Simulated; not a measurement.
# CH3BFNO: single points with varied inputs, part 2 of 2

Gaussian basis; the settings change from run to run.

## 7. CAM-B3LYP/aug-pcseg-2

Options: coordinates scaled by 1.12, a point charge of -1.00 e beside it, D4 dispersion, the search for lower states set to off.

in.yaml

```yaml
crystal:
  periodic: [false, false, false]
  atoms:
    - {symbol: N, position_ang: [0.365929, 0.493412, 1.246152]}
    - {symbol: C, position_ang: [-0.242393, -0.420633, 0.267681]}
    - {symbol: O, position_ang: [-1.095372, 0.424491, -1.701438]}
    - {symbol: B, position_ang: [0.040097, -0.413469, -1.455849]}
    - {symbol: F, position_ang: [1.136152, -1.022477, -2.271727]}
    - {symbol: H, position_ang: [1.303767, 1.066312, 0.991661]}
    - {symbol: H, position_ang: [-0.167847, 0.801860, 2.191553]}
    - {symbol: H, position_ang: [-1.236955, -0.993560, 0.669358]}
basis:
  gaussian: {orbitals: aug-pcseg-2, point_charges: [{charge: -1.00, position_ang: [4.309, 0.735, -0.980]}]}
hamiltonian: {xc: {name: CAM-B3LYP}, dispersion: d4}
scf: {lower_state_search: off}
output: {forces: true}
```

Run with:

```sh
dft run in.yaml --threads 2 --pin off --events-out ev --progress --plain --max-ram 4352MiB
```

The program printed, shortened:

```text
Functional definition: CAM-B3LYP
  name "CAM-B3LYP"
  cite "Yanai, Tew & Handy, Chem. Phys. Lett. 393, 51 (2004) doi:10.1016/j.cplett.2004.06.011"
  cite "Iikura, Tsuneda, Yanai & Hirao, J. Chem. Phys. 115, 3540 (2001) doi:10.1063/1.1383587"
  cite "Becke, Phys. Rev. A 38, 3098 (1988) doi:10.1103/PhysRevA.38.3098"
  cite "Lee, Yang & Parr, Phys. Rev. B 37, 785 (1988) doi:10.1103/PhysRevB.37.785"
  cite "Vosko, Wilk & Nusair, Can. J. Phys. 58, 1200 (1980) doi:10.1139/p80-159"
[...]
  # Exact exchange under (alpha + beta erf(omega r))/r, Becke's under what is left of 1/r.
[...]
1157 factors; their error is unknown
575 factors; integrals over basis functions are off by at most 3.5e-5 eV
[...]
mean field -8015.60907337 eV, -294.5682002713 hartree, gradient 8.6e-6 eV, S^2 0.000000; 0 other end points of the search recorded, 0 dependent functions left out
[...]
Total energy: -8015.70714034 eV, -294.5718041662 hartree
Atom 0 at     0.365929     0.493412     1.246152 Å, force    -1.227710    -0.913045    -1.615005 eV/Å
Atom 1 at    -0.242393    -0.420633     0.267681 Å, force     0.554550     2.207910     2.011530 eV/Å
Atom 2 at    -1.095372     0.424491    -1.701438 Å, force     5.334831    -4.227640     1.369499 eV/Å
Atom 3 at     0.040097    -0.413469    -1.455849 Å, force    -2.045961     2.469778    -1.101380 eV/Å
Atom 4 at     1.136152    -1.022477    -2.271727 Å, force    -3.880723     1.826699     2.876609 eV/Å
Atom 5 at     1.303767     1.066312     0.991661 Å, force    -2.987330    -2.028375     0.512752 eV/Å
Atom 6 at    -0.167847     0.801860     2.191553 Å, force     1.736110    -1.180055    -3.378567 eV/Å
Atom 7 at    -1.236955    -0.993560     0.669358 Å, force     2.672107     1.760163    -0.928487 eV/Å
Dipole moment:     0.547126     0.106124     1.418798 e Å
Checks for a lower state left out: stability, starts, cluster_reference, orbital_swaps, neighbouring_geometries, increment
```

Wall time 6.5 s (2 threads of Intel Xeon 6975P-C, shared host); peak memory 1.1 GiB.

Largest force 6.943 eV/Å, dipole 7.32 D.

## 8. SPW92/pcseg-2

Options: unrestricted orbitals, high accuracy.

in.yaml

```yaml
crystal:
  periodic: [false, false, false]
  atoms:
    - {symbol: N, position_ang: [0.326722, 0.440546, 1.112636]}
    - {symbol: C, position_ang: [-0.216423, -0.375565, 0.239001]}
    - {symbol: O, position_ang: [-0.978011, 0.379009, -1.519141]}
    - {symbol: B, position_ang: [0.035801, -0.369169, -1.299865]}
    - {symbol: F, position_ang: [1.014421, -0.912926, -2.028328]}
    - {symbol: H, position_ang: [1.164077, 0.952065, 0.885412]}
    - {symbol: H, position_ang: [-0.149863, 0.715946, 1.956744]}
    - {symbol: H, position_ang: [-1.104424, -0.887107, 0.597641]}
basis:
  gaussian: {orbitals: pcseg-2}
magnetization: {spin_polarized: true, initial_magnetization: 0}
hamiltonian: {xc: {name: SPW92}}
accuracy: high
output: {forces: true}
```

Same command.

The program printed, shortened:

```text
Functional definition: SPW92
  name "SPW92"
  cite "Dirac, Proc. Camb. Phil. Soc. 26, 376 (1930) doi:10.1017/S0305004100016108"
  cite "Slater, Phys. Rev. 81, 385 (1951) doi:10.1103/PhysRev.81.385"
  cite "Perdew & Wang, Phys. Rev. B 45, 13244 (1992) doi:10.1103/PhysRevB.45.13244"
[...]
3439 factors; integrals over basis functions are off by at most 4.6e-9 eV
[...]
mean field -7959.89337066 eV, -292.5206859622 hartree, gradient 1.2e-8 eV, S^2 0.000000; 0 other end points of the search recorded, 0 dependent functions left out
[...]
reference -7959.89337530 eV, -292.5206861326 hartree; 19, 19 occupied and 173, 173 virtual orbitals, 3439 factors
Total energy: -7959.89337530 eV, -292.5206861326 hartree
Atom 0 at     0.326722     0.440546     1.112636 Å, force    -0.156818    -0.304078    -0.297958 eV/Å
Atom 1 at    -0.216423    -0.375565     0.239001 Å, force     0.229818     0.113190    -0.409162 eV/Å
Atom 2 at    -0.978011     0.379009    -1.519141 Å, force    -0.193074     0.139353    -0.042651 eV/Å
Atom 3 at     0.035801    -0.369169    -1.299865 Å, force     0.327681    -0.231270     0.298556 eV/Å
Atom 4 at     1.014421    -0.912926    -2.028328 Å, force    -0.125674     0.075529     0.016536 eV/Å
Atom 5 at     1.164077     0.952065     0.885412 Å, force     0.446810     0.250290    -0.107462 eV/Å
Atom 6 at    -0.149863     0.715946     1.956744 Å, force    -0.237225     0.138578     0.443540 eV/Å
Atom 7 at    -1.104424    -0.887107     0.597641 Å, force    -0.291518    -0.181591     0.098602 eV/Å
Dipole moment:     0.250928     0.123680     1.177163 e Å
```

Wall time 11 s (2 threads of Intel Xeon 6975P-C, shared host); peak memory 0.91 GiB.

Largest force 0.523 eV/Å, dipole 5.81 D, ⟨S²⟩ 0.000.

## 9. PBE0-DH/pcseg-2

This run has a grid of angular degree 23, a point charge of 0.50 e beside it.

in.yaml: that of step 8 with these lines changed.

```diff
@@ -12,6 +12,3 @@
 basis:
-  gaussian: {orbitals: pcseg-2}
-magnetization: {spin_polarized: true, initial_magnetization: 0}
-hamiltonian: {xc: {name: SPW92}}
-accuracy: high
-output: {forces: true}
+  gaussian: {orbitals: pcseg-2, final_grid: {core_spheres: 8, valence_spheres: 7, degree: 23}, point_charges: [{charge: 0.50, position_ang: [4.821, 0.599, 0.902]}]}
+hamiltonian: {xc: {name: PBE0-DH}}
```

The command is unchanged.

The program printed, shortened:

```text
Functional definition: PBE0-DH
  name "PBE0-DH"
  cite "Brémond & Adamo, J. Chem. Phys. 135, 024106 (2011) doi:10.1063/1.3604569"
  cite "Perdew, Burke & Ernzerhof, Phys. Rev. Lett. 77, 3865 (1996) doi:10.1103/PhysRevLett.77.3865"
[...]
1155 factors; integrals over basis functions are off by at most 7.2e-4 eV
[...]
mean field -8007.89396569 eV, -294.2846752937 hartree, gradient 4.4e-6 eV, S^2 0.000000; 0 other end points of the search recorded, 0 dependent functions left out
5 core orbitals not correlated: weight in the atoms' cores, before any rotation towards them, 1.000 or more for the frozen orbitals, at most 0.000 for the correlated occupied ones
reference -8007.89398766 eV, -294.2846761009 hartree; 14, 14 occupied and 173, 173 virtual orbitals, 1155 factors
second order -31.41246387 eV of doubles, -0.00000000 eV of singles
Total energy: -8011.82054564 eV, -294.4289744453 hartree
```

Run time: 2.8 s. Hardware: 2 threads of Intel Xeon 6975P-C, shared host.

## 10. B2GP-PLYP/ANO-RCC-VTZP

This run has high accuracy.

in.yaml: that of step 9 with these lines changed.

```diff
@@ -12,3 +12,5 @@
 basis:
-  gaussian: {orbitals: pcseg-2, final_grid: {core_spheres: 8, valence_spheres: 7, degree: 23}, point_charges: [{charge: 0.50, position_ang: [4.821, 0.599, 0.902]}]}
-hamiltonian: {xc: {name: PBE0-DH}}
+  gaussian: {orbitals: ANO-RCC-VTZP}
+hamiltonian: {xc: {name: B2GP-PLYP}}
+accuracy: high
+output: {forces: true}
```

Launched as before.

The program printed, shortened:

```text
Functional definition: B2GP-PLYP
  name "B2GP-PLYP"
  cite "Karton, Tarnopolsky, Lamère, Schatz & Martin, J. Phys. Chem. A 112, 12868 (2008) doi:10.1021/jp801805p"
  cite "Becke, Phys. Rev. A 38, 3098 (1988) doi:10.1103/PhysRevA.38.3098"
  cite "Lee, Yang & Parr, Phys. Rev. B 37, 785 (1988) doi:10.1103/PhysRevB.37.785"
[...]
3696 factors; integrals over basis functions are off by at most 2.8e-9 eV
[...]
mean field -8008.94647095 eV, -294.3233541485 hartree, gradient 3.1e-8 eV, S^2 0.000000; 0 other end points of the search recorded, 0 dependent functions left out
5 core orbitals not correlated: weight in the atoms' cores, before any rotation towards them, 1.000 or more for the frozen orbitals, at most 0.000 for the correlated occupied ones
reference -8008.94649226 eV, -294.3233549315 hartree; 14, 14 occupied and 173, 173 virtual orbitals, 3696 factors
second order -30.11188383 eV of doubles, -0.00000000 eV of singles
[...]
Total energy: -8019.78677043 eV, -294.7217278068 hartree
Relativity: scalar
Atom 0 at     0.326722     0.440546     1.112636 Å, force     0.138625     0.238602     0.226657 eV/Å
Atom 1 at    -0.216423    -0.375565     0.239001 Å, force    -0.202764    -0.251772    -0.040919 eV/Å
Atom 2 at    -0.978011     0.379009    -1.519141 Å, force    -0.264310     0.198091    -0.134060 eV/Å
Atom 3 at     0.035801    -0.369169    -1.299865 Å, force     0.203223    -0.144444     0.083171 eV/Å
Atom 4 at     1.014421    -0.912926    -2.028328 Å, force     0.016335    -0.014123     0.011643 eV/Å
Atom 5 at     1.164077     0.952065     0.885412 Å, force    -0.131918    -0.073615     0.029626 eV/Å
Atom 6 at    -0.149863     0.715946     1.956744 Å, force     0.072976    -0.059134    -0.127286 eV/Å
Atom 7 at    -1.104424    -0.887107     0.597641 Å, force     0.167833     0.106395    -0.048833 eV/Å
Dipole moment:     0.275078     0.085025     1.234304 e Å
```

Wall time 3.3 min (2 threads of Intel Xeon 6975P-C, shared host); peak memory 1.4 GiB.

Largest force 0.357 eV/Å, dipole 6.09 D.

## 11. The runs in one table

| level | charge | multiplicity | geometry | functions | energy (eV) | time |
| --- | --- | --- | --- | --- | --- | --- |
| CCSD/def2-mTZVP | 1 | 2 | shaken | 109 | -7980.835 | 2.3 min |
| revPBE0/aug-pcseg-2 | -1 | 2 | relaxed | 299 | -8017.133 | 6.5 min |
| B3LYP5/def2-mTZVPP | 1 | 2 | shaken | 125 | -8007.277 | 4.9 s |
| PBEsol/pcseg-2 | 0 | 1 | relaxed | 192 | -7984.136 | 1.9 s |
| rPW86-PBE/aug-cc-pVTZ | 0 | 1 | relaxed, point charge | 299 | -8036.162 | 9 s |
| CAM-B3LYP/aug-pcseg-2 | 0 | 1 | scaled, point charge | 299 | -8015.707 | 6.5 s |
| SPW92/pcseg-2 | 0 | 1 | relaxed | 192 | -7959.893 | 11 s |
| PBE0-DH/pcseg-2 | 0 | 1 | relaxed, point charge | 192 | -8011.821 | 2.8 s |
| B2GP-PLYP/ANO-RCC-VTZP | 0 | 1 | relaxed | 192 | -8019.787 | 3.3 min |

## 12. Outcome

The summary covers parts 1 to 2.

```
                                         quantity                         value
                                             runs                             9
                                         quickest         PBEsol/pcseg-2, 1.9 s
                                          slowest  revPBE0/aug-pcseg-2, 6.5 min
spread of total energies, same state and geometry                       59.9 eV
                  dipole, same state and geometry                5.74 to 6.09 D
```

revPBE0/aug-pcseg-2 took 209 times as long as PBEsol/pcseg-2. The jobs differ in tasks and options as well as level. At the PBE0-D4/def2-TZVP geometry and in the same state, runs without warnings or point charges leave forces up to 0.77 eV/Å (PBEsol/pcseg-2). At that geometry and state the dipole changes by 6 % between the lowest and highest value.
